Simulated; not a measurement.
# BaNi2P4: a trial structure relaxed, part 2 of 3

Aim: relax BaNi2P4 from this start, structure listed in a database for this formula (Immm, No. 71), and see where it ends.

DFT PBE, scalar-relativistic, plane waves, PAW.

**3. Full relaxation**

input.yaml reads:

```yaml
crystal:
  lattice:
    - [-2.9178529451, 3.1968683043, 3.304955063]
    - [2.9178529451, -3.1968683043, 3.304955063]
    - [2.9178529451, 3.1968683043, -3.304955063]
  atoms:
    - { symbol: Ba, position: [0.0, 0.0, 0.0] }
    - { symbol: Ni, position: [0.5, 0.23018284, 0.73018284] }
    - { symbol: Ni, position: [0.5, 0.76981716, 0.26981716] }
    - { symbol: P, position: [0.74920978, 0.5, 0.24920978] }
    - { symbol: P, position: [0.25079022, 0.5, 0.75079022] }
    - { symbol: P, position: [0.23866117, 0.73866117, 0.5] }
    - { symbol: P, position: [0.76133883, 0.26133883, 0.5] }
basis:
  ecutwfc: 420
kpoints:
  mp_grid: { grid: [10, 10, 10] }
hamiltonian:
  xc: pbe
scf:
  occupations: { method: gaussian, width: 0.1 }
output:
  forces: true
  stress: true
  eigenvalues: true
relax:
  adjacent_minimum: "off"
  f_tol: 0.01
  max_steps: 80
  cell: { stress_tol: 0.05 }
```

Launch:

```
dft run input.yaml --threads 1 --pin off --max-ram 2560MiB --backend cpu --events-out ev --progress --plain --runs-dir out
```

The program printed:

```text
Warning: RAYON_NUM_THREADS=1 ignored (pool sized by the plan → 1); use --threads N
Engine: dft, aarch64-unknown-linux-gnu
Pseudopotentials: kind: paw
Pseudopotential: Ba, paw, valence charge 10, recommended cutoff 420 eV (normal), Ba.paw
Pseudopotential: Ni, paw, valence charge 18, recommended cutoff 420 eV (normal), Ni.paw
Pseudopotential: P, paw, valence charge 5, recommended cutoff 420 eV (normal), P.paw
Functional definition: PBE
  parameter kappa = 0.804
  parameter beta = 0.06672455060314922
  exchange = pbe_x(kappa = kappa, mu = beta*pi^2/3)
  correlation = pbe_c(beta = beta)
Crystal: 7 atoms, lattice volume = 123.314 Å³
Basis set: ecut = 420 eV, 2401 PW (Γ), exchange–correlation on 80×80×80 points (8 copies of the dense FFT grid, shifted against one another)
Bands: 40, of which v1, the nominal top of the filled ones, is band 33 counted from 1 (32 counted from 0)
Symmetry: 8 space group operations
Space group: Immm (ITA 71), of the structure as read, at distance tolerance 5.0e-5 Å
k-points: 171 of 1000
Non-local potential: Ba, projectors of the file, l = 0: 3, l = 1: 2, l = 2: 2, l = 3: 2
Non-local potential: Ni, projectors of the file, l = 0: 3, l = 1: 2, l = 2: 3, l = 3: 1
Non-local potential: P, projectors of the file, l = 0: 2, l = 1: 2, l = 2: 2
PAW form: soft (Blöchl's): semilocal exchange-correlation on the pseudo side does not see the compensation charge
PAW one-centre angular grid: Ba, 194 points (default); XC on 64 Gauss nodes
PAW one-centre angular grid: Ni, 590 points (default); XC on 64 Gauss nodes
PAW one-centre angular grid: P, 110 points (default); XC on 64 Gauss nodes
Initial density: superposition of atomic densities (neutral atoms: chi_scale 0, normalization atom), corrected by the library's trained network
Initial wavefunctions: pseudopotential atomic-orbital guess
Functional: x = pbe(κ = 0.804, μ = 0.2195149727645171), c = pbe(β = 0.06672455060314922)
SCF iter   1: F=—  HF=-20656.549408 eV  |F-HF|=—  |Δ(HF+E_count)|=         —  Δρ=5.65e-3  dr2=2.35e-2  ethr=1.77e-3  ⟨swp⟩=9.5  Hψ=35260  notcnv=0  defer=1
preconditioner: auto → Kerker (q_TF=auto, 2.458 Å⁻¹)  [metal: Δε(μ)=0.005 eV  Ē_g=8.166 eV  σ=0.100 eV  W_gap=0.03  n_scr=34 (ndim 8)  ℏωp=23.2 eV  f_vac=0.000  D(μ)=2.25/eV (n_scr^D=12)]
SCF iter   2: F=—  HF=-20656.547496 eV  |F-HF|=—  |Δ(HF+E_count)|=   1.91e-3  Δρ=3.47e-3  dr2=1.26e-2  ethr=3.55e-5  ⟨swp⟩=2.0  Hψ=13552  notcnv=0  defer=9
SCF iter   3: F=—  HF=-20656.546411 eV  |F-HF|=—  |Δ(HF+E_count)|=   1.09e-3  Δρ=2.17e-3  dr2=3.79e-3  ethr=1.91e-5  ⟨swp⟩=2.0  Hψ=9338  notcnv=0  defer=9
SCF iter   4: F=—  HF=-20656.546092 eV  |F-HF|=—  |Δ(HF+E_count)|=   3.19e-4  Δρ=4.39e-4  dr2=2.33e-4  ethr=5.74e-6  ⟨swp⟩=2.0  Hψ=7916  notcnv=0  defer=9
SCF iter   5: F=—  HF=-20656.546094 eV  |F-HF|=—  |Δ(HF+E_count)|=   2.70e-6  Δρ=3.63e-4  dr2=1.52e-4  ethr=3.54e-7  ⟨swp⟩=2.1  Hψ=9830  notcnv=0  defer=9
SCF iter   6: F=—  HF=-20656.546081 eV  |F-HF|=—  |Δ(HF+E_count)|=   1.34e-5  Δρ=4.11e-5  dr2=4.30e-6  ethr=2.30e-7  ⟨swp⟩=2.1  Hψ=8890  notcnv=0  defer=9
SCF iter   7: F=—  HF=-20656.546077 eV  |F-HF|=—  |Δ(HF+E_count)|=   3.82e-6  Δρ=1.87e-5  dr2=6.20e-7  ethr=6.51e-9  ⟨swp⟩=2.1  Hψ=11404  notcnv=0  defer=9
SCF iter   8: F=-20656.546077 eV  HF=-20656.546077 eV  |F-HF|=1.00e-8  |Δ(HF+E_count)|=   7.72e-8  Δρ=3.91e-6  dr2=2.58e-8  ethr=1.52e-10  ⟨swp⟩=11.3  Hψ=43417  notcnv=0
SCF 1 converged in 8 iterations: F = -20656.546077 eV  dr2 = 2.58e-8
relax step   1: F+E_penalty+E_count = -20656.54607709 eV  Δ(F+E_penalty+E_count) = +0.000e0 eV  max|allowed force component| = 8.514e-2 eV/Å  Δτ_max = 0.0000 Å  P = +1.547 GPa  Ω = 123.314 Å³  (8 SCF iters, dr2 threshold 1.00e-7 eV, accepted)
Crystal: 7 atoms, lattice volume = 124.395 Å³
Basis set: ecut = 420 eV, 2445 PW (Γ), exchange–correlation on 80×80×80 points (8 copies of the dense FFT grid, shifted against one another)
Initial density: handed on by an earlier stage of this run
Initial wavefunctions: those handed on with the density
iter 1 solved again at ethr=1.83e-6 eV; its pass at ethr=3.10e-3 eV (dr2=1.21e-3 eV) is discarded
SCF iter   1: F=—  HF=-20656.554922 eV  |F-HF|=—  |Δ(HF+E_count)|=         —  Δρ=1.04e-3  dr2=9.06e-4  ethr=1.83e-6  ⟨swp⟩=3.0  Hψ=38608  notcnv=0
preconditioner: auto → Kerker (q_TF=auto, 2.455 Å⁻¹)  [metal: Δε(μ)=0.004 eV  Ē_g=8.135 eV  σ=0.100 eV  W_gap=0.02  n_scr=34 (ndim 8)  ℏωp=23.1 eV  f_vac=0.000  D(μ)=2.28/eV (n_scr^D=12)]
SCF iter   2: F=—  HF=-20656.554766 eV  |F-HF|=—  |Δ(HF+E_count)|=   1.56e-4  Δρ=4.08e-4  dr2=2.72e-4  ethr=1.37e-6  ⟨swp⟩=1.9  Hψ=9153  notcnv=0
SCF iter   3: F=—  HF=-20656.554709 eV  |F-HF|=—  |Δ(HF+E_count)|=   5.71e-5  Δρ=1.22e-4  dr2=3.74e-5  ethr=4.12e-7  ⟨swp⟩=2.2  Hψ=9462  notcnv=0
SCF iter   4: F=—  HF=-20656.554704 eV  |F-HF|=—  |Δ(HF+E_count)|=   4.92e-6  Δρ=5.53e-5  dr2=4.66e-6  ethr=5.67e-8  ⟨swp⟩=2.1  Hψ=10492  notcnv=0
iter 5 did not close the SCF: its close was put off for the readings that it lacked (scf_convergence_deferred on its scf_iter line)
SCF iter   5: F=-20656.554704 eV  HF=-20656.554704 eV  |F-HF|=1.41e-7  |Δ(HF+E_count)|=  4.15e-10  Δρ=2.02e-5  dr2=3.46e-7  ethr=7.06e-9  ⟨swp⟩=2.1  Hψ=9862  notcnv=0
SCF iter   6: F=-20656.554704 eV  HF=-20656.554704 eV  |F-HF|=2.49e-9  |Δ(HF+E_count)|=   1.64e-9  Δρ=5.07e-6  dr2=2.32e-8  ethr=5.25e-10  ⟨swp⟩=6.6  Hψ=36848  notcnv=0
SCF 2 converged in 6 iterations: F = -20656.554704 eV  dr2 = 2.32e-8
relax step   2: F+E_penalty+E_count = -20656.55470370 eV  Δ(F+E_penalty+E_count) = -8.627e-3 eV  max|allowed force component| = 5.994e-2 eV/Å  Δτ_max = 0.0032 Å  P = +0.615 GPa  Ω = 124.395 Å³  energy of the carried Pulay correction = -1.840e-4 eV  (6 SCF iters, dr2 threshold 7.00e-7 eV, accepted)
Crystal: 7 atoms, lattice volume = 125.131 Å³
Basis set: ecut = 420 eV, 2461 PW (Γ), exchange–correlation on 80×80×80 points (8 copies of the dense FFT grid, shifted against one another)
iter 1 solved again at ethr=1.38e-6 eV; its pass at ethr=3.10e-3 eV (dr2=9.08e-4 eV) is discarded
SCF iter   1: F=—  HF=-20656.556681 eV  |F-HF|=—  |Δ(HF+E_count)|=         —  Δρ=8.88e-4  dr2=6.87e-4  ethr=1.38e-6  ⟨swp⟩=3.0  Hψ=35964  notcnv=0
preconditioner: auto → Kerker (q_TF=auto, 2.452 Å⁻¹)  [metal: Δε(μ)=0.002 eV  Ē_g=8.109 eV  σ=0.100 eV  W_gap=0.01  n_scr=34 (ndim 8)  ℏωp=23.0 eV  f_vac=0.000  D(μ)=2.30/eV (n_scr^D=12)]
SCF iter   2: F=—  HF=-20656.556554 eV  |F-HF|=—  |Δ(HF+E_count)|=   1.27e-4  Δρ=3.29e-4  dr2=2.03e-4  ethr=1.04e-6  ⟨swp⟩=2.4  Hψ=10775  notcnv=0
SCF iter   3: F=—  HF=-20656.556510 eV  |F-HF|=—  |Δ(HF+E_count)|=   4.46e-5  Δρ=1.07e-4  dr2=3.15e-5  ethr=3.07e-7  ⟨swp⟩=2.2  Hψ=9154  notcnv=0
SCF iter   4: F=—  HF=-20656.556504 eV  |F-HF|=—  |Δ(HF+E_count)|=   5.89e-6  Δρ=6.16e-5  dr2=4.85e-6  ethr=4.78e-8  ⟨swp⟩=2.0  Hψ=9971  notcnv=0
iter 5 did not close the SCF: its close was put off for the readings that it lacked (scf_convergence_deferred on its scf_iter line)
SCF iter   5: F=-20656.556504 eV  HF=-20656.556504 eV  |F-HF|=4.40e-8  |Δ(HF+E_count)|=   2.60e-7  Δρ=1.46e-5  dr2=2.02e-7  ethr=7.35e-9  ⟨swp⟩=2.0  Hψ=10408  notcnv=0
SCF iter   6: F=-20656.556504 eV  HF=-20656.556504 eV  |F-HF|=7.45e-9  |Δ(HF+E_count)|=   1.47e-9  Δρ=5.13e-6  dr2=2.70e-8  ethr=3.06e-10  ⟨swp⟩=6.7  Hψ=37233  notcnv=0
SCF 3 converged in 6 iterations: F = -20656.556504 eV  dr2 = 2.70e-8
relax step   3: F+E_penalty+E_count = -20656.55650369 eV  Δ(F+E_penalty+E_count) = -1.800e-3 eV  max|allowed force component| = 2.630e-2 eV/Å  Δτ_max = 0.0028 Å  P = +0.003 GPa  Ω = 125.131 Å³  energy of the carried Pulay correction = -3.082e-4 eV  (6 SCF iters, dr2 threshold 7.00e-7 eV, accepted)
Crystal: 7 atoms, lattice volume = 125.161 Å³
iter 1 solved again at ethr=1.46e-7 eV; its pass at ethr=3.10e-3 eV (dr2=9.66e-5 eV) is discarded
SCF iter   1: F=—  HF=-20656.556625 eV  |F-HF|=—  |Δ(HF+E_count)|=         —  Δρ=3.02e-4  dr2=8.68e-5  ethr=1.46e-7  ⟨swp⟩=3.0  Hψ=33400  notcnv=0
preconditioner: auto → Kerker (q_TF=auto, 2.452 Å⁻¹)  [metal: Δε(μ)=0.003 eV  Ē_g=8.108 eV  σ=0.100 eV  W_gap=0.02  n_scr=34 (ndim 8)  ℏωp=23.0 eV  f_vac=0.000  D(μ)=2.31/eV (n_scr^D=12)]
SCF iter   2: F=—  HF=-20656.556613 eV  |F-HF|=—  |Δ(HF+E_count)|=   1.27e-5  Δρ=1.44e-4  dr2=3.40e-5  ethr=1.32e-7  ⟨swp⟩=1.3  Hψ=7833  notcnv=0
SCF iter   3: F=—  HF=-20656.556601 eV  |F-HF|=—  |Δ(HF+E_count)|=   1.21e-5  Δρ=3.05e-5  dr2=1.80e-6  ethr=5.16e-8  ⟨swp⟩=2.0  Hψ=11997  notcnv=0
SCF iter   4: F=—  HF=-20656.556600 eV  |F-HF|=—  |Δ(HF+E_count)|=   4.67e-7  Δρ=1.89e-5  dr2=4.73e-7  ethr=2.72e-9  ⟨swp⟩=2.1  Hψ=10225  notcnv=0
iter 5 did not close the SCF: its close was put off for the readings that it lacked (scf_convergence_deferred on its scf_iter line)
SCF iter   5: F=-20656.556600 eV  HF=-20656.556600 eV  |F-HF|=1.70e-8  |Δ(HF+E_count)|=   5.19e-8  Δρ=5.93e-6  dr2=3.98e-8  ethr=7.16e-10  ⟨swp⟩=2.0  Hψ=9162  notcnv=0
SCF iter   6: F=-20656.556600 eV  HF=-20656.556600 eV  |F-HF|=5.35e-10  |Δ(HF+E_count)|=   3.00e-9  Δρ=1.38e-6  dr2=2.37e-9  ethr=6.04e-11  ⟨swp⟩=5.3  Hψ=37433  notcnv=0
SCF 4 converged in 6 iterations: F = -20656.556600 eV  dr2 = 2.37e-9
relax step   4: F+E_penalty+E_count = -20656.55660014 eV  Δ(F+E_penalty+E_count) = -9.646e-5 eV  max|allowed force component| = 1.822e-2 eV/Å  Δτ_max = 0.0024 Å  P = -0.025 GPa  Ω = 125.161 Å³  energy of the carried Pulay correction = -3.133e-4 eV  (6 SCF iters, dr2 threshold 4.32e-8 eV, accepted)
Crystal: 7 atoms, lattice volume = 125.122 Å³
iter 1 solved again at ethr=1.44e-6 eV; its pass at ethr=3.10e-3 eV (dr2=9.51e-4 eV) is discarded
SCF iter   1: F=—  HF=-20656.556997 eV  |F-HF|=—  |Δ(HF+E_count)|=         —  Δρ=9.08e-4  dr2=8.45e-4  ethr=1.44e-6  ⟨swp⟩=3.0  Hψ=34318  notcnv=0
preconditioner: auto → Kerker (q_TF=auto, 2.452 Å⁻¹)  [metal: Δε(μ)=0.005 eV  Ē_g=8.111 eV  σ=0.100 eV  W_gap=0.03  n_scr=34 (ndim 8)  ℏωp=23.0 eV  f_vac=0.000  D(μ)=2.35/eV (n_scr^D=12)]
SCF iter   2: F=—  HF=-20656.556853 eV  |F-HF|=—  |Δ(HF+E_count)|=   1.43e-4  Δρ=4.50e-4  dr2=3.37e-4  ethr=1.28e-6  ⟨swp⟩=1.4  Hψ=7959  notcnv=0
SCF iter   3: F=—  HF=-20656.556765 eV  |F-HF|=—  |Δ(HF+E_count)|=   8.88e-5  Δρ=6.87e-5  dr2=1.21e-5  ethr=5.11e-7  ⟨swp⟩=2.0  Hψ=11701  notcnv=0
SCF iter   4: F=—  HF=-20656.556760 eV  |F-HF|=—  |Δ(HF+E_count)|=   4.70e-6  Δρ=4.45e-5  dr2=2.74e-6  ethr=1.83e-8  ⟨swp⟩=2.1  Hψ=10605  notcnv=0
SCF iter   5: F=—  HF=-20656.556760 eV  |F-HF|=—  |Δ(HF+E_count)|=   2.61e-7  Δρ=2.42e-5  dr2=5.51e-7  ethr=4.15e-9  ⟨swp⟩=2.1  Hψ=11468  notcnv=0
SCF iter   6: F=-20656.556760 eV  HF=-20656.556760 eV  |F-HF|=1.99e-9  |Δ(HF+E_count)|=   4.55e-8  Δρ=3.98e-6  dr2=2.02e-8  ethr=3.14e-11  ⟨swp⟩=8.0  Hψ=44959  notcnv=0
SCF 5 converged in 6 iterations: F = -20656.556760 eV  dr2 = 2.02e-8
relax step   5: F+E_penalty+E_count = -20656.55675955 eV  Δ(F+E_penalty+E_count) = -1.594e-4 eV  max|allowed force component| = 9.753e-4 eV/Å  Δτ_max = 0.0075 Å  P = -0.001 GPa  Ω = 125.122 Å³  energy of the carried Pulay correction = -3.067e-4 eV  (6 SCF iters, dr2 threshold 2.08e-8 eV, accepted)
Initial wavefunctions: pseudopotential atomic-orbital guess (no wavefunctions were taken with the density)
iter 1 solved again at ethr=6.84e-6 eV; its pass at ethr=3.10e-3 eV (dr2=4.52e-3 eV) is discarded
SCF iter   1: F=—  HF=-20656.556193 eV  |F-HF|=—  |Δ(HF+E_count)|=         —  Δρ=2.79e-4  dr2=2.21e-6  ethr=6.84e-6  ⟨swp⟩=3.0  Hψ=49733  notcnv=0
eigensolver tolerance schedule: the retry pair's looser diagonalisation over-reported the residual by 2044.44 of it (diagonalisation noise at an unbounded share of the residual, at the tolerance the schedule requests for it); recorded, not acted on — ethr = c·dr2/N_el stays at c = 1.0e-1
preconditioner: auto → Kerker (q_TF=auto, 2.452 Å⁻¹)  [metal: Δε(μ)=0.006 eV  Ē_g=8.111 eV  σ=0.100 eV  W_gap=0.03  n_scr=34 (ndim 8)  ℏωp=23.0 eV  f_vac=0.000  D(μ)=2.35/eV (n_scr^D=12)]
SCF iter   2: F=—  HF=-20656.556847 eV  |F-HF|=—  |Δ(HF+E_count)|=   6.53e-4  Δρ=1.41e-4  dr2=5.47e-7  ethr=3.35e-9  ⟨swp⟩=3.3  Hψ=18317  notcnv=0
SCF iter   3: F=—  HF=-20656.557067 eV  |F-HF|=—  |Δ(HF+E_count)|=   2.20e-4  Δρ=1.60e-5  dr2=9.94e-8  ethr=8.29e-10  ⟨swp⟩=2.0  Hψ=11369  notcnv=0
SCF iter   4: F=—  HF=-20656.557069 eV  |F-HF|=—  |Δ(HF+E_count)|=   1.39e-6  Δρ=2.00e-6  dr2=2.60e-9  ethr=1.51e-10  ⟨swp⟩=2.0  Hψ=11152  notcnv=0
SCF iter   5: F=—  HF=-20656.557069 eV  |F-HF|=—  |Δ(HF+E_count)|=   1.80e-8  Δρ=7.35e-7  dr2=1.03e-9  ethr=3.93e-12  ⟨swp⟩=2.2  Hψ=11377  notcnv=0
SCF iter   6: F=—  HF=-20656.557069 eV  |F-HF|=—  |Δ(HF+E_count)|=  3.64e-10  Δρ=4.10e-7  dr2=1.61e-10  ethr=1.56e-12  ⟨swp⟩=2.1  Hψ=11115  notcnv=0
SCF iter   7: F=-20656.557069 eV  HF=-20656.557069 eV  |F-HF|=5.09e-11  |Δ(HF+E_count)|=  7.28e-12  Δρ=2.34e-7  dr2=4.62e-11  ethr=1.00e-12  ⟨swp⟩=8.2  Hψ=37056  notcnv=0
SCF 6 converged in 7 iterations: F = -20656.557069 eV  dr2 = 4.62e-11
relax step   6: F+E_penalty+E_count = -20656.55706854 eV  Δ(F+E_penalty+E_count) = -3.090e-4 eV  max|allowed force component| = 9.926e-4 eV/Å  Δτ_max = 0.0000 Å  P = +0.001 GPa  Ω = 125.122 Å³  stress off target by 1.24e-2 GPa  SCF on the basis re-selected at this cell (its energy is not comparable with the rows above)  (7 SCF iters)
basis re-selected at this cell: Δ(F+E_penalty+E_count) = -3.090e-4 eV, ΔP = +0.002 GPa vs the last step (what re-selecting the basis moved, of the pressure what is left beyond the Pulay correction that the steps carried, after the strain that the cell walked since its last selection, with what the two solves' SCF thresholds leave and, on support functions, any second-order correction that the steps lacked; it is no measure of the basis error at this ecutwfc). This SCF's stress stands 1.24e-2 GPa from its target on what of the cell is left free (relax.cell.stress_tol is 5.00e-2 GPa) and its largest allowed force component is 9.93e-4 eV/Å (relax.f_tol is 1.00e-2 eV/Å): within both
SCF converged after 7 iterations
Free energy (F): -20656.557069 eV
Harris-Foulkes:  -20656.557069 eV  (|F-HF|=5.09e-11)
Internal energy: -20656.545334 eV  (E = F + TS)
E sigma→0 (E₀):  -20656.551201 eV
Entropy (-TS):   -0.011734 eV (-1.676 meV/atom)
Fermi energy:    11.034846 eV
--- Per-component energies (eV) ---
  E_band       = -773.333921
  E_kinetic    = 1025.400636
  E_local      = -11102.945093  (includes V_loc(G=0)·N_el)
  E_nonlocal   = 1461.367594
  E_hartree    = 4783.369024
  E_xc         = -588.782023
  E_vxc        = -604.437484  (∫ρ·V_xc dr)
  E_paw        = -10764.007987  (= ΣΔE_a)
  E_vpaw       = -1119.457766  (= ΣTr[D̂ρ^β])
  E_aug_tail   = 0.001009  (compensation charges beyond the density's cutoff)
  E_ewald      = -5470.948494
  E_smearing   = -0.011734  (= −TS)
  E_closure    = 0.000000  (closes the sum)
  Σ components = -20656.557069   (vs F -20656.557069, Δ=0.00e0)
--- Forces (eV/Å), atoms counted from 1 ---
  atom   1  Ba     0.00000000     0.00000000     0.00000000
  atom   2  Ni     0.00078133     0.00000000     0.00000000
  atom   3  Ni    -0.00078133     0.00000000     0.00000000
  atom   4  P      0.00000000     0.00099265     0.00000000
  atom   5  P      0.00000000    -0.00099265     0.00000000
  atom   6  P      0.00000000     0.00000000    -0.00090556
  atom   7  P      0.00000000     0.00000000     0.00090556
  max |Σ_I F_I| component: 2.17e-19 eV/Å
--- Stress (GPa, compression-positive) ---
       -0.012379       0.000000       0.000000
        0.000000       0.011486       0.000000
        0.000000       0.000000       0.003173
  P = ⅓ Tr σ = 0.0008 GPa (0.008 kbar)
--- Band table (eV; the first three rows and the last of 171) ---
  k-point 0: bands = ["-92.3963", "-92.3944", "-52.8935", "-52.8908", "-52.8163", "-52.7880", "-52.7119", "-52.7096", "-16.5030", "-3.2816", "-1.9760", "-1.8220", "-1.8138", "0.2984", "0.4165", "2.6939", "3.4106", "5.0152", "7.1509", "7.1978", "7.2774", "7.3537", "7.5409", "7.7805", "8.3276", "8.7922", "8.8074", "8.9329", "9.1088", "9.1445", "9.5196", "9.6094", "10.0770", "10.3584", "12.5963", "13.9528", "13.9538", "14.3237", "15.3508", "15.4865"]
  k-point 1: bands = ["-92.3963", "-92.3945", "-52.8934", "-52.8909", "-52.8159", "-52.7884", "-52.7118", "-52.7096", "-16.5024", "-3.3292", "-1.8995", "-1.8185", "-1.8012", "0.2731", "0.3209", "2.6680", "3.5442", "5.0765", "6.9438", "7.1696", "7.2157", "7.4703", "7.6289", "7.7312", "8.4004", "8.6994", "8.7109", "8.9252", "9.0917", "9.2904", "9.6719", "9.6743", "10.1045", "10.3853", "12.6542", "13.7603", "13.7626", "14.5764", "15.4212", "15.5928"]
  k-point 2: bands = ["-92.3963", "-92.3945", "-52.8934", "-52.8909", "-52.8149", "-52.7894", "-52.7118", "-52.7097", "-16.5007", "-3.4284", "-1.8666", "-1.8305", "-1.5970", "0.0913", "0.2086", "2.5813", "3.9162", "5.2388", "6.6233", "7.1145", "7.1498", "7.3319", "7.6755", "7.8786", "8.4921", "8.5818", "8.6224", "8.9813", "9.0668", "9.4322", "9.7855", "9.9386", "10.1172", "10.7937", "12.6230", "13.3267", "13.6434", "15.1193", "15.1473", "15.5686"]
  k-point 170: bands = ["-92.3963", "-92.3944", "-52.8935", "-52.8908", "-52.8163", "-52.7880", "-52.7119", "-52.7095", "-16.4952", "-2.7636", "-2.1302", "-2.1018", "-2.0706", "0.3296", "0.4333", "0.8992", "5.1300", "5.6687", "6.5414", "6.7010", "7.0963", "7.8208", "8.1291", "8.1568", "8.1768", "8.6532", "8.7368", "8.8190", "9.7462", "9.8950", "10.1549", "10.8458", "11.0301", "12.4143", "12.4204", "13.5838", "13.6643", "14.1490", "14.8666", "15.0533"]
--- Relaxed structure (5 steps of the walk, 5 accepted, 1 SCFs on fresh bases) ---
  F+E_penalty+E_count = -20656.55706854 eV   max|allowed force component| = 9.926e-4 eV/Å   (the final SCF, on the basis selected at the relaxed cell)
  cell:  # Å, volume = 125.1217 Å³
    - [-2.914262749206615, 3.224961509103501, 3.3282766875652516]
    - [2.914262749206615, -3.224961509103501, 3.3282766875652516]
    - [2.914262749206615, 3.224961509103501, -3.3282766875652516]
  atoms:
    - { symbol: Ba, position: [4.6864789895264764e-21, 4.686478989526521e-21, 5.714361242017394e-35] }
    - { symbol: Ni, position: [0.4999999999999999, 0.23259342834561142, 0.7325934283456113] }
    - { symbol: Ni, position: [0.49999999999999994, 0.7674065716543885, 0.2674065716543886] }
    - { symbol: P, position: [0.7508164039172077, 0.49999999999999994, 0.25081640391720766] }
    - { symbol: P, position: [0.2491835960827923, 0.5, 0.7491835960827923] }
    - { symbol: P, position: [0.23853521102805375, 0.7385352110280538, 0.5] }
    - { symbol: P, position: [0.7614647889719461, 0.2614647889719463, 0.4999999999999999] }
```

It took 6.7 min on 1 thread of Arm Neoverse V1, shared host; peak memory 0.85 GiB.

Relaxation path:

| step | energy from step 1 (eV/cell) | largest force component (eV/Å) | pressure (GPa) | volume (Å³) |
| --- | --- | --- | --- | --- |
| 1 | 0.0000 | 0.0851 | 1.55 | 123.31 |
| 2 | -0.0086 | 0.0599 | 0.62 | 124.40 |
| 3 | -0.0104 | 0.0263 | 0.00 | 125.13 |
| 4 | -0.0105 | 0.0182 | -0.03 | 125.16 |
| 5 | -0.0107 | 0.0010 | 0.00 | 125.12 |
| 6 | -0.0110 | 0.0010 | 0.00 | 125.12 |

Step 1 is the start. Step 6 repeats the geometry before it on a plane-wave basis chosen anew for that cell, so its energy need not be comparable with the rows above.

Lengths and angles in the start's conventional setting:

|  | before | after | change |
| --- | --- | --- | --- |
| a (Å) | 5.836 | 5.829 | -0.1 % |
| b (Å) | 6.394 | 6.450 | +0.9 % |
| c (Å) | 6.610 | 6.657 | +0.7 % |
| volume (Å³/atom) | 17.62 | 17.87 | +1.5 % |
| shortest distance (Å) | 2.188 | 2.206 | +0.8 % |
| space group (0.01 Å) | Immm | Immm | same |

Forces and stress were held to the start's 8 operations: a distortion of lower symmetry was not tested.

(Part 2 of 3 ends here.)
